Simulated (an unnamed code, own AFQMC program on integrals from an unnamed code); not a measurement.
**The titanium atom (triplet): AFQMC on the coupled-cluster ladder, def2-SVP**

How near does AFQMC come to the top of the ladder for the titanium atom (triplet)?

The runs use the unnamed code, Gaussian basis, and an in-house AFQMC program on its integrals; all values are calculated; def2-SVP, frozen cores.

To be run: Full CI; PBE (unrestricted); CCSD(T) on UHF; Full CI; r2SCAN (unrestricted); PBE0 (unrestricted); B3LYP (unrestricted); Full CI (quintet); wB97M-V (unrestricted); B2PLYP (unrestricted); CCSDT(Q) on UHF; Phaseless AFQMC, CISD trial on UHF; Phaseless AFQMC, single-determinant trial on UHF; Free-projection AFQMC, CISD trial on UHF.

### 1 The atom

A free atom, in its lowest state of this spin that the program finds.

1 atom, charge 0, spin multiplicity 3.

### 2 Full CI

in.yaml

```yaml
crystal:
  periodic: [false, false, false]
  atoms:
    - {symbol: Ti, position_ang: [0.000000, 0.000000, 0.000000]}
basis:
  gaussian: {orbitals: def2-SVP}
magnetization: {spin_polarized: false, initial_magnetization: 2}
correlation: {method: fci, electrons: outside_noble_gas}
```

Command:

```
> dft run in.yaml --threads 1 --pin off --events-out ev --progress --plain --max-ram 24576MiB --backend cuda --devices 0, --max-vram 18GiB
```

The program printed, shortened:

```text
Functional definition: HF
  name "HF"
  cite "Fock, Z. Phys. 61, 126 (1930) doi:10.1007/BF01340294"
  parent pbe
[...]
310 factors; integrals over basis functions are off by at most 4.2e-8 eV
[...]
mean field -23082.98884097 eV, -848.2841936937 hartree, gradient 3.9e-6 eV, S^2 2.000000; 13 other end points of the search recorded, 0 dependent functions left out
[...]
determinant -23082.98884097 eV, -848.2841936937 hartree, with singles and doubles -23084.10171401 eV, -848.3250910236 hartree
determinant -23082.68167872 eV, -848.2729056894 hartree, with singles and doubles -23083.97377388 eV, -848.3203893108 hartree
determinant -23082.98884097 eV, -848.2841936937 hartree, with singles and doubles -23084.10275818 eV, -848.3251293961 hartree
determinant -23082.68167872 eV, -848.2729056894 hartree, with singles and doubles -23084.03095475 eV, -848.3224906689 hartree
9 core orbitals not correlated: weight in the atoms' cores, before any rotation towards them, 1.000 or more for the frozen orbitals, at most 0.000 for the correlated occupied ones
reference -23082.98884097 eV, -848.2841936937 hartree; 3, 1 occupied and 19, 21 virtual orbitals, 310 factors
state -23084.13796640 eV, -848.3264232743 hartree
Total energy: -23084.13796640 eV, -848.3264232743 hartree
```

It took 28 s on 1 × NVIDIA H100 80GB HBM3 with 1 thread of AMD EPYC 7R13 (Zen 3), shared host; peak host memory 1.5 GiB.

From the report: 6,664 determinants, symmetry B2g.

### 3 PBE (unrestricted)

in.yaml

```yaml
crystal:
  periodic: [false, false, false]
  atoms:
    - {symbol: Ti, position_ang: [0.000000, 0.000000, 0.000000]}
basis:
  gaussian: {orbitals: def2-SVP}
magnetization: {spin_polarized: true, initial_magnetization: 2}
hamiltonian: {xc: {name: PBE}}
output: {orbitals: {seedname: orbitals}}
```

Command:

```
> dft run in.yaml --threads 1 --pin off --events-out ev --progress --plain --max-ram 8192MiB --backend cpu
```

The program printed, shortened:

```text
Functional definition: PBE
  name "PBE"
  cite "Perdew, Burke & Ernzerhof, Phys. Rev. Lett. 77, 3865 (1996) doi:10.1103/PhysRevLett.77.3865"
  parent pbe
[...]
236 factors; integrals over basis functions are off by at most 9.2e-5 eV
[...]
mean field -23102.22770513 eV, -848.9912089111 hartree, gradient 1.2e-6 eV, S^2 2.246718; 18 other end points of the search recorded, 0 dependent functions left out
reference -23102.22773751 eV, -848.9912101012 hartree; 12, 10 occupied and 19, 21 virtual orbitals, 236 factors
Total energy: -23102.22773751 eV, -848.9912101012 hartree
```

Wall time 13 s (1 thread of AMD EPYC 7R13 (Zen 3), shared host); peak memory 1.5 GiB.

From the report: ⟨S²⟩ of the determinant 2.247 (pure triplet: 2.00).

### 4 CCSD(T) on UHF

in.yaml: that of step 3 with these lines changed.

```diff
@@ -7,3 +7,2 @@
 magnetization: {spin_polarized: true, initial_magnetization: 2}
-hamiltonian: {xc: {name: PBE}}
-output: {orbitals: {seedname: orbitals}}
+correlation: {method: ccsd_t, electrons: outside_noble_gas, hamiltonian_folder: ham}
```

Command:

```
> dft run in.yaml --threads 1 --pin off --events-out ev --progress --plain --max-ram 24576MiB --backend cuda --devices 0, --max-vram 18GiB
```

The program printed, shortened:

```text
Functional definition: HF
  name "HF"
  cite "Fock, Z. Phys. 61, 126 (1930) doi:10.1007/BF01340294"
  parent pbe
[...]
236 factors; integrals over basis functions are off by at most 9.2e-5 eV
[...]
mean field -23083.07316186 eV, -848.2872924295 hartree, gradient 2.6e-6 eV, S^2 2.007726; 28 other end points of the search recorded, 0 dependent functions left out
determinant -23083.07316186 eV, -848.2872924295 hartree, with singles and doubles -23084.17167804 eV, -848.3276621545 hartree
determinant -23082.76481232 eV, -848.2759607930 hartree, with singles and doubles -23084.03438430 eV, -848.3226167027 hartree
determinant -23081.86247003 eV, -848.2428003253 hartree, with singles and doubles -23083.24226285 eV, -848.2935067760 hartree
determinant -23081.56026319 eV, -848.2316944289 hartree, with singles and doubles -23082.46466141 eV, -848.2649304502 hartree
[...]
determinant -23079.71899036 eV, -848.1640289005 hartree, with singles and doubles -23080.70240222 eV, -848.2001686195 hartree
determinant -23079.60194254 eV, -848.1597274724 hartree, with singles and doubles -23080.38182144 eV, -848.1883874933 hartree
determinant -23083.07316186 eV, -848.2872924295 hartree, with singles and doubles -23084.17266392 eV, -848.3276983850 hartree
determinant -23082.76481232 eV, -848.2759607930 hartree, with singles and doubles -23084.07514311 eV, -848.3241145611 hartree
9 core orbitals not correlated: weight in the atoms' cores, before any rotation towards them, 1.000 or more for the frozen orbitals, at most 0.000 for the correlated occupied ones
reference -23083.07316186 eV, -848.2872924295 hartree; 3, 1 occupied and 19, 21 virtual orbitals, 236 factors
second order -0.75697336 eV of doubles, -0.00000000 eV of singles
cycle   1  -1.09950358 eV  change   -1.5e-6 eV  update   3.5e-6
perturbative correction -0.02188106 eV, -0.0008041142 hartree
Total energy: -23084.19454651 eV, -848.3285025550 hartree
```

Run time: 25 s. Hardware: 1 × NVIDIA H100 80GB HBM3 with 1 thread of AMD EPYC 7R13 (Zen 3), shared host; peak host memory 1.5 GiB.

From the report: ⟨S²⟩ of the determinant 2.008 (pure triplet: 2.00); correlation -1.1214 eV; T1 0.023; largest double amplitude 0.14.

This run also writes the integrals to the folder ham.

### 5 Full CI

in.yaml

```yaml
hamiltonian:
  integrals:
    folder: ../ham
correlation: {method: fci}
```

The command is unchanged.

The program printed:

```text
Functional definition: HF
  name "HF"
  cite "Fock, Z. Phys. 61, 126 (1930) doi:10.1007/BF01340294"
  parent pbe
  exchange = exact_x
  correlation = 0
reference -23083.07316186 eV, -848.2872924295 hartree; 3, 1 occupied and 19, 21 virtual orbitals, 236 factors
state -23084.20674105 eV, -848.3289506961 hartree
Total energy: -23084.20674105 eV, -848.3289506961 hartree
```

Wall time 3.6 s (1 × NVIDIA H100 80GB HBM3 with 1 thread of AMD EPYC 7R13 (Zen 3), shared host); peak host memory 1.5 GiB.

From the report: 4,256 determinants.

### 6 r2SCAN (unrestricted)

in.yaml

```yaml
crystal:
  periodic: [false, false, false]
  atoms:
    - {symbol: Ti, position_ang: [0.000000, 0.000000, 0.000000]}
basis:
  gaussian: {orbitals: def2-SVP}
magnetization: {spin_polarized: true, initial_magnetization: 2}
hamiltonian: {xc: {name: r2SCAN}}
```

Command:

```
> dft run in.yaml --threads 1 --pin off --events-out ev --progress --plain --max-ram 8192MiB --backend cpu
```

The program printed, shortened:

```text
Functional definition: r2SCAN
  name "r2SCAN"
  cite "Furness, Kaplan, Ning, Perdew & Sun, J. Phys. Chem. Lett. 11, 8208 (2020) doi:10.1021/acs.jpclett.0c02405"
  cite "Furness, Kaplan, Ning, Perdew & Sun, J. Phys. Chem. Lett. 11, 9248 (2020) doi:10.1021/acs.jpclett.0c03077"
  parent r2scan
[...]
236 factors; integrals over basis functions are off by at most 9.2e-5 eV
[...]
mean field -23107.65264169 eV, -849.1905716526 hartree, gradient 4.0e-6 eV, S^2 2.340285; 19 other end points of the search recorded, 0 dependent functions left out
reference -23107.65267593 eV, -849.1905729107 hartree; 12, 10 occupied and 19, 21 virtual orbitals, 236 factors
Total energy: -23107.65267593 eV, -849.1905729107 hartree
```

Run time: 28 s. Hardware: 1 thread of AMD EPYC 7R13 (Zen 3), shared host; peak memory 1.5 GiB.

From the report: ⟨S²⟩ of the determinant 2.340 (pure triplet: 2.00).

### 7 PBE0 (unrestricted)

in.yaml: that of step 6 with these lines changed.

```diff
@@ -7,2 +7,3 @@
 magnetization: {spin_polarized: true, initial_magnetization: 2}
-hamiltonian: {xc: {name: r2SCAN}}
+hamiltonian: {xc: {name: PBE0}}
+output: {orbitals: {seedname: orbitals}}
```

Launched as before.

The program printed, shortened:

```text
Functional definition: PBE0
  name "PBE0"
  cite "Adamo & Barone, J. Chem. Phys. 110, 6158 (1999) doi:10.1063/1.478522"
  cite "Perdew, Burke & Ernzerhof, Phys. Rev. Lett. 77, 3865 (1996) doi:10.1103/PhysRevLett.77.3865"
  parent pbe
[...]
236 factors; integrals over basis functions are off by at most 9.2e-5 eV
[...]
mean field -23103.35730403 eV, -849.0327209050 hartree, gradient 6.2e-6 eV, S^2 2.002965; 6 other end points of the search recorded, 0 dependent functions left out
reference -23103.35732812 eV, -849.0327217904 hartree; 12, 10 occupied and 19, 21 virtual orbitals, 236 factors
Total energy: -23103.35732812 eV, -849.0327217904 hartree
```

Run time: 1.7 s. Hardware: 1 thread of AMD EPYC 7R13 (Zen 3), shared host; peak memory 1.5 GiB.

From the report: ⟨S²⟩ of the determinant 2.003 (pure triplet: 2.00).

### 8 B3LYP (unrestricted)

in.yaml: that of step 7 with these lines changed.

```diff
@@ -7,3 +7,2 @@
 magnetization: {spin_polarized: true, initial_magnetization: 2}
-hamiltonian: {xc: {name: PBE0}}
-output: {orbitals: {seedname: orbitals}}
+hamiltonian: {xc: {name: B3LYP}}
```

Launched as before.

The program printed, shortened:

```text
Functional definition: B3LYP
  name "B3LYP"
  cite "Stephens, Devlin, Chabalowski & Frisch, J. Phys. Chem. 98, 11623 (1994) doi:10.1021/j100096a001"
  cite "Becke, Phys. Rev. A 38, 3098 (1988) doi:10.1103/PhysRevA.38.3098"
  cite "Lee, Yang & Parr, Phys. Rev. B 37, 785 (1988) doi:10.1103/PhysRevB.37.785"
  cite "Vosko, Wilk & Nusair, Can. J. Phys. 58, 1200 (1980) doi:10.1139/p80-159"
[...]
236 factors; integrals over basis functions are off by at most 9.2e-5 eV
[...]
mean field -23109.41115646 eV, -849.2551958783 hartree, gradient 8.2e-6 eV, S^2 2.001954; 6 other end points of the search recorded, 0 dependent functions left out
reference -23109.41130983 eV, -849.2552015145 hartree; 12, 10 occupied and 19, 21 virtual orbitals, 236 factors
Total energy: -23109.41130983 eV, -849.2552015145 hartree
```

Wall time 2 s (1 thread of AMD EPYC 7R13 (Zen 3), shared host); peak memory 1.5 GiB.

From the report: ⟨S²⟩ of the determinant 2.002 (pure triplet: 2.00).

### 9 Full CI (quintet)

in.yaml

```yaml
crystal:
  periodic: [false, false, false]
  atoms:
    - {symbol: Ti, position_ang: [0.000000, 0.000000, 0.000000]}
basis:
  gaussian: {orbitals: def2-SVP}
magnetization: {spin_polarized: false, initial_magnetization: 4}
correlation: {method: fci, electrons: outside_noble_gas}
```

Command:

```
> dft run in.yaml --threads 1 --pin off --events-out ev --progress --plain --max-ram 24576MiB --backend cuda --devices 0, --max-vram 18GiB
```

The program printed, shortened:

```text
Functional definition: HF
  name "HF"
  cite "Fock, Z. Phys. 61, 126 (1930) doi:10.1007/BF01340294"
  parent pbe
[...]
310 factors; integrals over basis functions are off by at most 4.2e-8 eV
[...]
mean field -23082.10927972 eV, -848.2518704140 hartree, gradient 1.9e-6 eV, S^2 6.000000; 21 other end points of the search recorded, 0 dependent functions left out
[...]
determinant -23082.10927972 eV, -848.2518704140 hartree, with singles and doubles -23082.79252975 eV, -848.2769793897 hartree
determinant -23081.84952987 eV, -848.2423247832 hartree, with singles and doubles -23082.70140839 eV, -848.2736307415 hartree
determinant -23081.13239809 eV, -848.2159706764 hartree, with singles and doubles -23081.47025926 eV, -848.2283868455 hartree
determinant -23081.10098128 eV, -848.2148161298 hartree, with singles and doubles -23081.47051267 eV, -848.2283961581 hartree
determinant -23080.87669637 eV, -848.2065738117 hartree, with singles and doubles -23081.38648676 eV, -848.2253082626 hartree
determinant -23082.10927972 eV, -848.2518704140 hartree, with singles and doubles -23082.79256635 eV, -848.2769807344 hartree
determinant -23081.84952987 eV, -848.2423247832 hartree, with singles and doubles -23082.70336158 eV, -848.2737025197 hartree
9 core orbitals not correlated: weight in the atoms' cores, before any rotation towards them, 1.000 or more for the frozen orbitals, at most 0.000 for the correlated occupied ones
reference -23082.10927972 eV, -848.2518704140 hartree; 4, 0 occupied and 18, 22 virtual orbitals, 310 factors
state -23082.79981040 eV, -848.2772469484 hartree
Total energy: -23082.79981040 eV, -848.2772469484 hartree
```

Wall time 21 s (1 × NVIDIA H100 80GB HBM3 with 1 thread of AMD EPYC 7R13 (Zen 3), shared host); peak host memory 1.5 GiB.

From the report: 903 determinants, symmetry Ag.

### 10 wB97M-V (unrestricted)

in.yaml

```yaml
crystal:
  periodic: [false, false, false]
  atoms:
    - {symbol: Ti, position_ang: [0.000000, 0.000000, 0.000000]}
basis:
  gaussian: {orbitals: def2-SVP}
magnetization: {spin_polarized: true, initial_magnetization: 2}
hamiltonian: {xc: {name: wB97M-V}}
output: {orbitals: {seedname: orbitals}}
```

Command:

```
> dft run in.yaml --threads 1 --pin off --events-out ev --progress --plain --max-ram 8192MiB --backend cpu
```

The program printed, shortened:

```text
Functional definition: wB97M-V
  name "wB97M-V"
  cite "Mardirossian & Head-Gordon, J. Chem. Phys. 144, 214110 (2016) doi:10.1063/1.4952647"
  cite "Becke, J. Chem. Phys. 107, 8554 (1997) doi:10.1063/1.475007"
  cite "Vydrov & Van Voorhis, J. Chem. Phys. 133, 244103 (2010) doi:10.1063/1.3521275"
  # Of w^i u^j: cxij and so on, Table III.
[...]
  gx(w, u) = 1 - cx + cx01*u + cx10*w
  gss(w, u) = css00 + css04*u^4 + css10*w + css20*w^2 + css43*w^4*u^3
  gos(w, u) = cos00 + cos10*w + (cos20 + cos21*u)*w^2 + (cos60 + cos61*u)*w^6
[...]
      + integral(e_c_pw_mod_opposite_spin*gos(b97_w_opposite, b97_u_opposite)) + vv10(b, c)
236 factors; integrals over basis functions are off by at most 9.2e-5 eV
55 factors; integrals over basis functions are off by at most 4.0e-4 eV
[...]
mean field -23107.56701506 eV, -849.1874249321 hartree, gradient 2.0e-5 eV, S^2 2.001196; 6 other end points of the search recorded, 0 dependent functions left out
reference -23107.56705029 eV, -849.1874262268 hartree; 12, 10 occupied and 19, 21 virtual orbitals, 236 factors
Total energy: -23107.56705029 eV, -849.1874262268 hartree
```

It took 7 s on 1 thread of AMD EPYC 7R13 (Zen 3), shared host; peak memory 1.5 GiB.

From the report: ⟨S²⟩ of the determinant 2.001 (pure triplet: 2.00).

### 11 B2PLYP (unrestricted)

in.yaml: that of step 10 with these lines changed.

```diff
@@ -7,3 +7,3 @@
 magnetization: {spin_polarized: true, initial_magnetization: 2}
-hamiltonian: {xc: {name: wB97M-V}}
-output: {orbitals: {seedname: orbitals}}
+hamiltonian: {xc: {name: B2PLYP}}
+correlation: {electrons: outside_noble_gas}
```

Launched as before.

The program printed, shortened:

```text
Functional definition: B2PLYP
  name "B2PLYP"
  cite "Grimme, J. Chem. Phys. 124, 034108 (2006) doi:10.1063/1.2148954"
  cite "Becke, Phys. Rev. A 38, 3098 (1988) doi:10.1103/PhysRevA.38.3098"
  cite "Lee, Yang & Parr, Phys. Rev. B 37, 785 (1988) doi:10.1103/PhysRevB.37.785"
[...]
236 factors; integrals over basis functions are off by at most 9.2e-5 eV
[...]
mean field -23101.98393030 eV, -848.9822503516 hartree, gradient 7.9e-6 eV, S^2 2.002972; 6 other end points of the search recorded, 0 dependent functions left out
9 core orbitals not correlated: weight in the atoms' cores, before any rotation towards them, 1.000 or more for the frozen orbitals, at most 0.000 for the correlated occupied ones
reference -23101.98402321 eV, -848.9822537656 hartree; 3, 1 occupied and 19, 21 virtual orbitals, 236 factors
second order -1.03809405 eV of doubles, -0.00000000 eV of singles
Total energy: -23102.26430860 eV, -848.9925540639 hartree
```

Wall time 2 s (1 thread of AMD EPYC 7R13 (Zen 3), shared host); peak memory 1.5 GiB.

From the report: ⟨S²⟩ of the determinant 2.003 (pure triplet: 2.00).

(Part 1 of 2 ends here.)
